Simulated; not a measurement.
# Ionisation of Pt⁺: one atom, several choices of functional

How much does the choice of functional matter for taking an electron from Pt⁺? Both Pt⁺ ([Xe] 4f14 5d9) and Pt²⁺ ([Xe] 4f14 5d8) are run for each choice.

The numbers are computed with a radial shooting solver on a logarithmic mesh, Libxc functionals (scalar-relativistic Kohn-Sham, spin-unpolarised, spherical densities, point nucleus), except any that are marked as measured or tabulated.

4 further runs of the same task are left out: 4 set aside as unsound or not needed.

## 1. Starting point

| Item | Value |
| --- | --- |
| element | platinum (Z = 78) |
| charge | +1 |
| electrons | 77 |
| configuration | [Xe] 4f14 5d9 |
| ion | Pt²⁺, [Xe] 4f14 5d8 |
| choices | LDA (Slater exchange, Perdew-Wang correlation); revPBE; AM05; exchange-only LDA; exchange-only B88; PBE; HCTH/407; XLYP; BP86 |

Outer shells as boxes (Hund's rule):

Pt⁺
```
[Xe] core
4f [↑↓][↑↓][↑↓][↑↓][↑↓][↑↓][↑↓]
5d [↑↓][↑↓][↑↓][↑↓][↑ ]
```

Pt²⁺
```
[Xe] core
4f [↑↓][↑↓][↑↓][↑↓][↑↓][↑↓][↑↓]
5d [↑↓][↑↓][↑↓][↑ ][↑ ]
```

## 2. LDA (Slater exchange, Perdew-Wang correlation): Pt⁺

The run's settings:

```text
Z 78
configuration [Xe] 4f14 5d9
relativity scalar-relativistic
functional lda,pw
spin unpolarised
nucleus point
c 137.035999084
```

## 3. LDA (Slater exchange, Perdew-Wang correlation): Pt²⁺

The run's settings:

```text
Z 78
configuration [Xe] 4f14 5d8
relativity scalar-relativistic
functional lda,pw
spin unpolarised
nucleus point
c 137.035999084
```

## 4. revPBE: Pt⁺

The run's settings:

```text
Z 78
configuration [Xe] 4f14 5d9
relativity scalar-relativistic
functional pbe_r,pbe
spin unpolarised
nucleus point
c 137.035999084
```

## 5. revPBE: Pt²⁺

The run's settings:

```text
Z 78
configuration [Xe] 4f14 5d8
relativity scalar-relativistic
functional pbe_r,pbe
spin unpolarised
nucleus point
c 137.035999084
```

## 6. AM05: Pt⁺

The run's settings:

```text
Z 78
configuration [Xe] 4f14 5d9
relativity scalar-relativistic
functional am05,am05
spin unpolarised
nucleus point
c 137.035999084
```

## 7. AM05: Pt²⁺

The run's settings:

```text
Z 78
configuration [Xe] 4f14 5d8
relativity scalar-relativistic
functional am05,am05
spin unpolarised
nucleus point
c 137.035999084
```

## 8. exchange-only LDA: Pt⁺

The run's settings:

```text
Z 78
configuration [Xe] 4f14 5d9
relativity scalar-relativistic
functional lda,
spin unpolarised
nucleus point
c 137.035999084
```

## 9. exchange-only LDA: Pt²⁺

The run's settings:

```text
Z 78
configuration [Xe] 4f14 5d8
relativity scalar-relativistic
functional lda,
spin unpolarised
nucleus point
c 137.035999084
```

## 10. exchange-only B88: Pt⁺

The run's settings:

```text
Z 78
configuration [Xe] 4f14 5d9
relativity scalar-relativistic
functional b88,
spin unpolarised
nucleus point
c 137.035999084
```

## 11. exchange-only B88: Pt²⁺

The run's settings:

```text
Z 78
configuration [Xe] 4f14 5d8
relativity scalar-relativistic
functional b88,
spin unpolarised
nucleus point
c 137.035999084
```

## 12. PBE: Pt⁺

The run's settings:

```text
Z 78
configuration [Xe] 4f14 5d9
relativity scalar-relativistic
functional pbe,pbe
spin unpolarised
nucleus point
c 137.035999084
```

## 13. PBE: Pt²⁺

The run's settings:

```text
Z 78
configuration [Xe] 4f14 5d8
relativity scalar-relativistic
functional pbe,pbe
spin unpolarised
nucleus point
c 137.035999084
```

## 14. HCTH/407: Pt⁺

The run's settings:

```text
Z 78
configuration [Xe] 4f14 5d9
relativity scalar-relativistic
functional hcth_407
spin unpolarised
nucleus point
c 137.035999084
```

## 15. HCTH/407: Pt²⁺

The run's settings:

```text
Z 78
configuration [Xe] 4f14 5d8
relativity scalar-relativistic
functional hcth_407
spin unpolarised
nucleus point
c 137.035999084
```

## 16. XLYP: Pt⁺

The run's settings:

```text
Z 78
configuration [Xe] 4f14 5d9
relativity scalar-relativistic
functional xlyp
spin unpolarised
nucleus point
c 137.035999084
```

## 17. XLYP: Pt²⁺

The run's settings:

```text
Z 78
configuration [Xe] 4f14 5d8
relativity scalar-relativistic
functional xlyp
spin unpolarised
nucleus point
c 137.035999084
```

## 18. BP86: Pt⁺

The run's settings:

```text
Z 78
configuration [Xe] 4f14 5d9
relativity scalar-relativistic
functional b88,p86
spin unpolarised
nucleus point
c 137.035999084
```

## 19. BP86: Pt²⁺

The run's settings:

```text
Z 78
configuration [Xe] 4f14 5d8
relativity scalar-relativistic
functional b88,p86
spin unpolarised
nucleus point
c 137.035999084
```

Q: Predict the outcome of this session. Wanted: for each run, functional; E(Pt⁺); Δ-SCF; −ε(HOMO); <r> HOMO; error.

The runs gave:

| functional | E(Pt⁺) (hartree) | Δ-SCF (eV) | −ε(HOMO) (eV) | <r> HOMO (bohr) | error (eV) |
| --- | --- | --- | --- | --- | --- |
| LDA (Slater exchange, Perdew-Wang correlation) | -18402.8872 | 20.260 | 14.593 | 1.647 | +1.70 |
| revPBE | -18413.5643 | 19.880 | 14.217 | 1.644 | +1.32 |
| AM05 | -18403.3138 | 19.978 | 14.309 | 1.643 | +1.42 |
| exchange-only LDA | -18394.7913 | 18.838 | 13.243 | 1.661 | +0.28 |
| exchange-only B88 | -18409.9726 | 18.903 | 13.304 | 1.660 | +0.34 |
| PBE | -18413.1780 | 19.966 | 14.304 | 1.646 | +1.41 |
| HCTH/407 | -18423.7774 | 20.279 | 14.565 | 1.631 | +1.72 |
| XLYP | -18415.1943 | 19.906 | 14.258 | 1.654 | +1.35 |
| BP86 | -18415.3324 | 20.094 | 14.438 | 1.645 | +1.53 |

In words: The NIST Atomic Spectra Database lists 18.6 +/- 0.12 eV (measured). Nearest is exchange-only LDA (+0.28 eV off), farthest HCTH/407 (+1.72 eV). The ionisation energies span 1.44 eV, the total energies of Pt⁺ 789 eV: most of the change in the total cancels in the difference. Spin polarisation and multiplet splitting are left out, so open shells lie too high by an amount that depends on their filling. Spin-orbit splitting is averaged out at the scalar-relativistic level.

**Sources of the measured values.**

From NIST Atomic Spectra Database: ionisation energy of Pt⁺ 18.56 ± 0.12 eV.

Time and hardware: 18 timed runs behind this took 0.17 to 0.46 s of wall time each (median 0.18 s), on one thread (processor not recorded).
